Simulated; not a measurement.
# CrAgO2: a scan of the volume, part 2 of 3

This session on CrAgO2 sets out to follow energy and moments against volume.

DFT PBE+U, scalar-relativistic, plane waves, PAW. Earlier steps stand in the parts before.

### 4 V/V0 = 1.1, start: antiferromagnetic, doubled cell, propagation vector (1/2, 1/2, 1/2)

input.yaml reads:

```yaml
crystal:
  lattice:
    - [1.5406790043, -0.8895114378, 12.7383366247]
    - [-1.5406790043, -0.8895114378, 12.7383366247]
    - [0.0, -3.5580457514, 12.7383366247]
  atoms:
    - { symbol: Cr, position: [0.5, 0.5, 0.75], spin: 3.0 }
    - { symbol: Ag, position: [0.0, 0.0, 0.0] }
    - { symbol: O, position: [0.1119, 0.1119, 0.94405] }
    - { symbol: O, position: [0.8881, 0.8881, 0.55595] }
    - { symbol: Cr, position: [0.5, 0.5, 0.25], spin: -3.0 }
    - { symbol: Ag, position: [0.0, 0.0, 0.5] }
    - { symbol: O, position: [0.1119, 0.1119, 0.44405] }
    - { symbol: O, position: [0.8881, 0.8881, 0.05595] }
basis:
  ecutwfc: 420
kpoints:
  mp_grid: { grid: [12, 12, 6] }
hamiltonian:
  xc: pbe
  hubbard: { sites: [{ species: Cr, l: d, u_eff: 3.7 }] }
scf:
  occupations: { method: gaussian, width: 0.02 }
output:
  forces: true
  stress: true
  eigenvalues: true
  populations: true
magnetization:
  spin_polarized: true
```

The run is started by

```sh
> dft run input.yaml --threads 1 --pin off --max-ram 2560MiB --backend cpu --events-out ev --progress --plain --runs-dir out
```

What it wrote:

```text
Warning: RAYON_NUM_THREADS=1 ignored (pool sized by the plan → 1); use --threads N
basis.fft_grid_basis auto: the FFT boxes are laid along the combinations [[1, 0, -1], [0, 1, -1], [1, 1, -1]] of the cell's own vectors, 3.081, 3.081 and 12.862 Å long. The dense box has 24×24×90 points. Along the cell's own vectors, as sized, it would have 90×90×90, 14.06 times as many. Of the 12 symmetry operations that the crystal satisfies within crystal.symmetry.tolerance (time reversal apart; of a slab, those that keep its plane) the dense box along the cell's own vectors carries 12, and the one as laid loses 8 of those. basis.fft_grid_basis: typed keeps the cell's own vectors: state it where this run's energies or levels are differenced outside the engine with another run's, or held beside a run that keeps those vectors.
Cr: projections on atomic orbitals take those of the free atom [Ne] 3s2 3p6 3d5 4s1, of charge +0.00 (hamiltonian.pseudopotentials.projection_atoms); the dataset's partial waves leave at most 7.0e-7 of an orbital's norm unspanned inside its sphere
Ag: projections on atomic orbitals take those of the free atom [Ar 3d10] 4s2 4p6 4d10 5s1, of charge +0.00 (hamiltonian.pseudopotentials.projection_atoms); the dataset's partial waves leave at most 1.2e-5 of an orbital's norm unspanned inside its sphere
O: projections on atomic orbitals take those of the free atom [He] 2s2 2p4, of charge +0.00 (hamiltonian.pseudopotentials.projection_atoms); the dataset's partial waves leave at most 1.9e-8 of an orbital's norm unspanned inside its sphere
Engine: dft, aarch64-unknown-linux-gnu
Pseudopotentials: kind: paw
Pseudopotential: Cr, paw, valence charge 14, recommended cutoff 420 eV (normal), Cr.paw
Pseudopotential: Ag, paw, valence charge 19, recommended cutoff 420 eV (normal), Ag.paw
Pseudopotential: O, paw, valence charge 6, recommended cutoff 420 eV (normal), O.paw
Functional definition: PBE
  parameter kappa = 0.804
  parameter beta = 0.06672455060314922
  exchange = pbe_x(kappa = kappa, mu = beta*pi^2/3)
  correlation = pbe_c(beta = beta)
Crystal: 8 atoms, lattice volume = 104.744 Å³
Basis set: ecut = 420 eV, 2035 PW (Γ), FFT grids on a1−a3, a2−a3, a1+a2−a3, exchange–correlation on 48×48×180 points (8 copies of the dense FFT grid, shifted against one another)
Bands: 58, of which v1, the nominal top of the filled ones, is band 45 counted from 1 (44 counted from 0)
Symmetry: 12 space group operations
Space group: R-3m (ITA 166), of the structure as read, at distance tolerance 4.7e-5 Å
Magnetic group: BNS 166.102 (UNI 1332), of the structure as read, at distance tolerance 4.7e-5 Å
k-points: 98 of 864
Non-local potential: Cr, projectors of the file, l = 0: 3, l = 1: 2, l = 2: 3, l = 3: 1
Non-local potential: Ag, projectors of the file, l = 0: 3, l = 1: 2, l = 2: 2, l = 3: 1
Non-local potential: O, projectors of the file, l = 0: 2, l = 1: 2, l = 2: 1
PAW form: soft (Blöchl's): semilocal exchange-correlation on the pseudo side does not see the compensation charge
PAW one-centre angular grid: Cr, 590 points (default); XC on 64 Gauss nodes
PAW one-centre angular grid: Ag, 590 points (default); XC on 64 Gauss nodes
PAW one-centre angular grid: O, 110 points (default); XC on 64 Gauss nodes
Initial density: superposition of atomic densities (chi_scale 0.1, normalization cell, long waves kept (reshape's long-wave potential 0.59 eV rms))
Starting moments: Σ|m| = 6 μB on 2 of 8 sites
Starting magnetic order: antiferromagnet; a translation exchanges its spin sublattices: spin-degenerate at every k-point
Initial wavefunctions: pseudopotential atomic-orbital guess
Functional: x = pbe(κ = 0.804, μ = 0.2195149727645171), c = pbe(β = 0.06672455060314922)
SCF iter   1: F=—  HF=-24200.633468 eV  |F-HF|=—  |Δ(HF+E_count)|=         —  Δρ=4.23e-2 (↑4.23e-2 ↓4.23e-2)  dr2=6.52e0  dr2_m=6.27e-1  M=0.000 μB ∫|m|=6.880 μB  β_m=1.00  ethr=3.10e-3  ⟨swp⟩=4.7  Hψ=16917  notcnv=0  defer=158
preconditioner: auto → Resta (q_TF=auto, 2.660 Å⁻¹)  ε∞=7.6  [insulator: Δε(μ)=0.166 eV  Ē_g=10.734 eV  σ=0.020 eV  W_gap=1.00  n_scr=40 (ndim 8)  ℏωp=27.6 eV  f_vac=0.000  D(μ)=0.00/eV (n_scr^D=0)  ε∞_Penn≈7.6]
spin=Collinear: Resta preconditioning applied to the charge; magnetization (m = ρ↑ − ρ↓) channel mixes plain (no charge-response kernel on spin).
SCF iter   2: F=—  HF=-24201.730613 eV  |F-HF|=—  |Δ(HF+E_count)|=    1.10e0  Δρ=2.00e-2 (↑2.00e-2 ↓2.00e-2)  dr2=1.77e0  dr2_m=3.45e-2  M=0.000 μB ∫|m|=7.151 μB  β_m=1.00  ethr=3.10e-3  ⟨swp⟩=2.2  Hψ=10216  notcnv=0  defer=701
SCF iter   3: F=—  HF=-24202.163350 eV  |F-HF|=—  |Δ(HF+E_count)|=   4.33e-1  Δρ=9.68e-3 (↑9.68e-3 ↓9.68e-3)  dr2=3.70e-1  dr2_m=4.60e-3  M=0.000 μB ∫|m|=7.144 μB  β_m=1.00  ethr=1.97e-3  ⟨swp⟩=2.0  Hψ=7279  notcnv=0  defer=561
SCF iter   4: F=—  HF=-24202.438744 eV  |F-HF|=—  |Δ(HF+E_count)|=   2.75e-1  Δρ=4.91e-3 (↑4.91e-3 ↓4.91e-3)  dr2=6.51e-2  dr2_m=1.13e-3  M=0.000 μB ∫|m|=7.123 μB  β_m=1.00  ethr=4.11e-4  ⟨swp⟩=3.1  Hψ=11132  notcnv=0  defer=494
SCF iter   5: F=—  HF=-24202.626987 eV  |F-HF|=—  |Δ(HF+E_count)|=   1.88e-1  Δρ=2.71e-3 (↑2.71e-3 ↓2.71e-3)  dr2=1.67e-2  dr2_m=3.31e-3  M=0.000 μB ∫|m|=7.005 μB  β_m=0.30  ethr=7.23e-5  ⟨swp⟩=2.2  Hψ=8283  notcnv=0  defer=498
SCF iter   6: F=—  HF=-24202.736787 eV  |F-HF|=—  |Δ(HF+E_count)|=   1.10e-1  Δρ=2.57e-3 (↑2.57e-3 ↓2.57e-3)  dr2=1.02e-2  dr2_m=4.44e-3  M=0.000 μB ∫|m|=6.947 μB  β_m=0.30  ethr=1.86e-5  ⟨swp⟩=2.4  Hψ=8385  notcnv=0  defer=498
SCF iter   7: F=—  HF=-24202.798845 eV  |F-HF|=—  |Δ(HF+E_count)|=   6.21e-2  Δρ=2.25e-3 (↑2.25e-3 ↓2.25e-3)  dr2=1.07e-2  dr2_m=2.42e-3  M=0.000 μB ∫|m|=6.923 μB  β_m=0.30  ethr=1.13e-5  ⟨swp⟩=2.2  Hψ=11023  notcnv=0  defer=478
SCF iter   8: F=—  HF=-24202.828359 eV  |F-HF|=—  |Δ(HF+E_count)|=   2.95e-2  Δρ=2.05e-3 (↑2.05e-3 ↓2.05e-3)  dr2=1.62e-4  dr2_m=3.95e-3  M=0.000 μB ∫|m|=6.868 μB  β_m=0.30  ethr=1.13e-5  ⟨swp⟩=2.1  Hψ=6816  notcnv=0  defer=460
SCF iter   9: F=—  HF=-24202.847587 eV  |F-HF|=—  |Δ(HF+E_count)|=   1.92e-2  Δρ=2.22e-3 (↑2.22e-3 ↓2.22e-3)  dr2=1.69e-3  dr2_m=4.34e-3  M=0.000 μB ∫|m|=6.824 μB  β_m=0.30  ethr=1.80e-7  ⟨swp⟩=2.0  Hψ=9911  notcnv=0  defer=460
SCF iter  10: F=—  HF=-24202.858980 eV  |F-HF|=—  |Δ(HF+E_count)|=   1.14e-2  Δρ=2.00e-3 (↑2.00e-3 ↓2.00e-3)  dr2=1.07e-3  dr2_m=3.66e-3  M=0.000 μB ∫|m|=6.793 μB  β_m=0.30  ethr=1.80e-7  ⟨swp⟩=2.0  Hψ=9470  notcnv=0  defer=460
SCF iter  11: F=—  HF=-24202.865779 eV  |F-HF|=—  |Δ(HF+E_count)|=   6.80e-3  Δρ=1.82e-3 (↑1.82e-3 ↓1.82e-3)  dr2=9.46e-4  dr2_m=3.00e-3  M=0.000 μB ∫|m|=6.765 μB  β_m=0.30  ethr=1.80e-7  ⟨swp⟩=2.0  Hψ=9249  notcnv=0  defer=460
SCF iter  12: F=—  HF=-24202.870978 eV  |F-HF|=—  |Δ(HF+E_count)|=   5.20e-3  Δρ=1.74e-3 (↑1.74e-3 ↓1.74e-3)  dr2=7.28e-3  dr2_m=1.37e-3  M=0.000 μB ∫|m|=6.757 μB  β_m=0.30  ethr=1.80e-7  ⟨swp⟩=3.0  Hψ=12469  notcnv=0  defer=460
SCF iter  13: F=—  HF=-24202.872032 eV  |F-HF|=—  |Δ(HF+E_count)|=   1.05e-3  Δρ=1.39e-3 (↑1.39e-3 ↓1.39e-3)  dr2=1.75e-4  dr2_m=1.83e-3  M=0.000 μB ∫|m|=6.726 μB  β_m=0.30  ethr=1.80e-7  ⟨swp⟩=2.8  Hψ=10470  notcnv=0  defer=460
SCF iter  14: F=—  HF=-24202.873740 eV  |F-HF|=—  |Δ(HF+E_count)|=   1.71e-3  Δρ=1.21e-3 (↑1.21e-3 ↓1.21e-3)  dr2=7.99e-5  dr2_m=1.39e-3  M=0.000 μB ∫|m|=6.710 μB  β_m=0.30  ethr=1.80e-7  ⟨swp⟩=2.1  Hψ=8162  notcnv=0  defer=456
SCF iter  15: F=—  HF=-24202.874847 eV  |F-HF|=—  |Δ(HF+E_count)|=   1.11e-3  Δρ=9.98e-4 (↑9.98e-4 ↓9.98e-4)  dr2=1.04e-4  dr2_m=9.36e-4  M=0.000 μB ∫|m|=6.698 μB  β_m=0.30  ethr=8.88e-8  ⟨swp⟩=2.0  Hψ=9529  notcnv=0  defer=456
Mixer restart at iter 15: flushing history
spin-set hold released at iteration 15 (site moments' squared step at or under half its running peak, from the soft ceiling on): the magnetisation degrees of freedom join the quasi-Newton model from the next iteration; the mixer history was flushed
SCF iter  16: F=—  HF=-24202.875529 eV  |F-HF|=—  |Δ(HF+E_count)|=   6.82e-4  Δρ=9.05e-4 (↑9.05e-4 ↓9.05e-4)  dr2=1.25e-5  dr2_m=7.83e-4  M=0.000 μB ∫|m|=6.684 μB  β_m=0.65  ethr=8.88e-8  ⟨swp⟩=2.0  Hψ=8065  notcnv=0  defer=456
SCF iter  17: F=—  HF=-24202.876752 eV  |F-HF|=—  |Δ(HF+E_count)|=   1.22e-3  Δρ=5.01e-4 (↑5.01e-4 ↓5.01e-4)  dr2=9.66e-5  dr2_m=2.09e-4  M=0.000 μB ∫|m|=6.654 μB  β_m=0.81  ethr=1.39e-8  ⟨swp⟩=3.0  Hψ=12334  notcnv=0  defer=456
SCF iter  18: F=—  HF=-24202.877057 eV  |F-HF|=—  |Δ(HF+E_count)|=   3.05e-4  Δρ=7.40e-5 (↑7.40e-5 ↓7.40e-5)  dr2=6.25e-6  dr2_m=3.61e-6  M=0.000 μB ∫|m|=6.621 μB  β_m=0.88  ethr=1.39e-8  ⟨swp⟩=2.9  Hψ=11396  notcnv=0  defer=456
SCF iter  19: F=—  HF=-24202.877063 eV  |F-HF|=—  |Δ(HF+E_count)|=   6.29e-6  Δρ=4.21e-5 (↑4.21e-5 ↓4.21e-5)  dr2=5.78e-6  dr2_m=1.81e-7  M=0.000 μB ∫|m|=6.621 μB  β_m=0.88  ethr=6.94e-9  ⟨swp⟩=2.0  Hψ=8234  notcnv=0  defer=451
SCF iter  20: F=—  HF=-24202.877063 eV  |F-HF|=—  |Δ(HF+E_count)|=   5.28e-7  Δρ=2.24e-5 (↑2.24e-5 ↓2.24e-5)  dr2=1.83e-6  dr2_m=6.56e-8  M=0.000 μB ∫|m|=6.620 μB  β_m=0.83  ethr=6.42e-9  ⟨swp⟩=2.1  Hψ=7797  notcnv=0  defer=451
SCF iter  21: F=-24202.877062 eV  HF=-24202.877062 eV  |F-HF|=1.25e-8  |Δ(HF+E_count)|=   3.48e-7  Δρ=2.34e-6 (↑2.34e-6 ↓2.34e-6)  dr2=1.25e-8  dr2_m=2.70e-9  M=0.000 μB ∫|m|=6.620 μB  ethr=1.11e-10  ⟨swp⟩=9.3  Hψ=25011  notcnv=0
SCF 1 converged in 21 iterations: F = -24202.877062 eV  dr2 = 1.25e-8
SCF converged after 21 iterations
Magnetization: 0.0000 μB (45.0000 up, 45.0000 down)
Absolute magnetization: 6.6227 μB (∫|ρ↑−ρ↓|, with the PAW one-centre terms)
Spin contamination: 3.0918 ħ² per cell (⟨S²⟩ above its minimum at these occupations)
Per-site moments (μB) at R_I (Å): [(2.590879527197623, 0.851389318381677), (-1.0593040836569606e-16, 0.8819785435130566), (0.07561300791761272, 0.8513893183816775), (0.0756130079176118, 0.851389318381677), (-2.590879527197623, 0.851389318381677), (1.2329237547092082e-16, 0.8819785435130562), (-0.07561300791761268, 0.8513893183816773), (-0.0756130079176121, 0.851389318381677)]
Free energy (F): -24202.877062 eV
Harris-Foulkes:  -24202.877062 eV  (|F-HF|=1.25e-8)
Internal energy: -24202.877062 eV  (E = F + TS)
E sigma→0 (E₀):  -24202.877062 eV
Fermi energy:    11.156205 eV
--- Per-component energies (eV) ---
  E_band       = -1158.340803
  E_kinetic    = 2422.508719
  E_local      = -9703.795227  (includes V_loc(G=0)·N_el)
  E_nonlocal   = 514.500427
  E_hartree    = 4125.609778
  E_xc         = -936.477967
  E_vxc        = -1192.061852  (∫ρ·V_xc dr)
  E_hubbard    = 3.750078  (on-site DFT+U / exact-exchange correction)
  E_vhub       = -8.291663  (the Hubbard potential's part of the band-sum identity)
  E_paw        = -10826.865326  (= ΣΔE_a)
  E_vpaw       = -1442.423749  (= ΣTr[D̂ρ^β])
  E_aug_tail   = 0.010560  (compensation charges beyond the density's cutoff)
  E_ewald      = -9802.118104
  E_smearing   = -0.000000  (= −TS)
  E_closure    = 0.000000  (closes the sum)
  Σ components = -24202.877062   (vs F -24202.877062, Δ=0.00e0)
--- Forces (eV/Å), atoms counted from 1 ---
  atom   1  Cr     0.00000000     0.00000000     0.00000000
  atom   2  Ag     0.00000000    -0.00000000    -0.00000000
  atom   3  O      0.00000000     0.00000000     0.63057952
  atom   4  O      0.00000000    -0.00000000    -0.63057952
  atom   5  Cr     0.00000000     0.00000000     0.00000000
  atom   6  Ag     0.00000000     0.00000000     0.00000000
  atom   7  O      0.00000000     0.00000000     0.63057952
  atom   8  O      0.00000000    -0.00000000    -0.63057952
  max |Σ_I F_I| component: 1.11e-16 eV/Å
--- Stress (GPa, compression-positive) ---
       -5.931521       0.000000       0.000000
        0.000000      -5.931521      -0.000000
        0.000000      -0.000000      -9.903229
  P = ⅓ Tr σ = -7.2554 GPa (-72.554 kbar)
--- Band table (eV; the first three rows and the last of 196) ---
  k-point 0 ↑: bands = ["-80.2132", "-80.2131", "-62.2661", "-59.1120", "-43.7209", "-43.7209", "-43.6673", "-43.6673", "-43.6673", "-43.6673", "-33.5649", "-33.5280", "-33.5280", "-30.4674", "-30.4674", "-30.4129", "-7.8616", "-7.7694", "-6.7799", "-6.6125", "3.8440", "5.2587", "5.9372", "6.0709", "6.0709", "6.1470", "6.3131", "6.9800", "6.9800", "7.2470", "7.2470", "7.2484", "7.2484", "7.5548", "7.5548", "7.9783", "8.0340", "8.0340", "8.5195", "8.5195", "9.0606", "9.0606", "9.1962", "9.5761", "9.5761", "12.1017", "13.4421", "13.8126", "13.8126", "14.4831", "14.4831", "14.9832", "15.4940", "15.5981", "15.5981", "16.8758", "18.7932", "19.4972"]
  k-point 1 ↑: bands = ["-80.2121", "-80.2118", "-62.2611", "-59.1105", "-43.7194", "-43.7193", "-43.6815", "-43.6815", "-43.6710", "-43.6710", "-33.5602", "-33.5571", "-33.5346", "-30.5009", "-30.4748", "-30.4060", "-7.6506", "-7.5536", "-6.7587", "-6.6042", "4.1601", "5.2710", "5.4815", "5.9364", "6.3329", "6.3992", "6.5314", "6.8825", "7.0322", "7.0679", "7.1559", "7.3426", "7.5082", "7.5189", "7.5251", "7.8748", "7.8878", "7.9659", "8.3027", "8.5386", "8.6838", "8.9684", "8.9969", "9.5641", "9.6642", "12.4021", "12.8825", "13.7470", "13.7472", "14.4047", "14.7999", "15.1551", "15.3682", "15.4937", "16.6287", "17.8589", "19.4843", "20.6015"]
  k-point 2 ↑: bands = ["-80.2099", "-80.2096", "-62.2549", "-59.1034", "-43.7163", "-43.7161", "-43.7099", "-43.7097", "-43.6783", "-43.6783", "-33.6141", "-33.5503", "-33.5476", "-30.5686", "-30.4897", "-30.3931", "-7.1892", "-7.0756", "-6.7495", "-6.6137", "4.4269", "4.9876", "5.4787", "5.6814", "6.0531", "6.4257", "6.5330", "6.5611", "6.7159", "6.8991", "6.9804", "7.3077", "7.3837", "7.6242", "8.0928", "8.1036", "8.1082", "8.2556", "8.2959", "8.6898", "8.7130", "9.1377", "9.3327", "9.4339", "9.4584", "12.2767", "12.9001", "13.7313", "13.9038", "14.3220", "15.1605", "15.2563", "15.4015", "15.5290", "18.8209", "19.0832", "19.7489", "19.9114"]
  k-point 97 ↓: bands = ["-80.2138", "-80.2125", "-62.2661", "-59.1121", "-43.7210", "-43.7208", "-43.6673", "-43.6673", "-43.6673", "-43.6673", "-33.5649", "-33.5280", "-33.5280", "-30.4674", "-30.4674", "-30.4129", "-7.8245", "-7.8116", "-6.7460", "-6.6416", "3.9326", "4.8870", "6.0698", "6.0735", "6.0735", "6.1638", "6.9441", "6.9441", "6.9587", "7.2462", "7.2462", "7.2485", "7.2485", "7.2801", "7.6846", "7.6846", "7.9664", "7.9664", "8.3903", "8.3903", "9.3124", "9.3124", "9.3715", "9.4242", "9.4242", "12.6420", "12.7106", "13.8144", "13.8144", "14.4831", "14.4831", "14.9927", "15.5972", "15.5972", "16.1378", "16.3841", "19.1098", "19.1474"]
Occupation matrices written to <dir>
--- Löwdin populations: 8 sites ---
  site symbol       q [e]    m [muB]
     0     Cr     12.6727     3.0510
     1     Ag     18.4651     0.0000
     2      O      6.8321     0.0777
     3      O      6.8321     0.0777
     4     Cr     12.6727    -3.0510
     5     Ag     18.4651     0.0000
     6      O      6.8321    -0.0777
     7      O      6.8321    -0.0777
  spilling = 0.004400 (of n_electrons = 90.000000)
```

Wall time 90 s (1 thread of Arm Neoverse V2, shared host); peak memory 1.3 GiB.

Read-out: -3025.3596 eV/atom at zero smearing, pressure -7.26 GPa, largest force 0.631 eV/Å and a gap of 1.89 eV on the mesh. Site moments in spheres: Cr +2.59, O +0.08 (×2), Cr -2.59, O -0.08 (×2) μB; cell moment 0.00 μB.

(Part 2 of 3 ends here.)
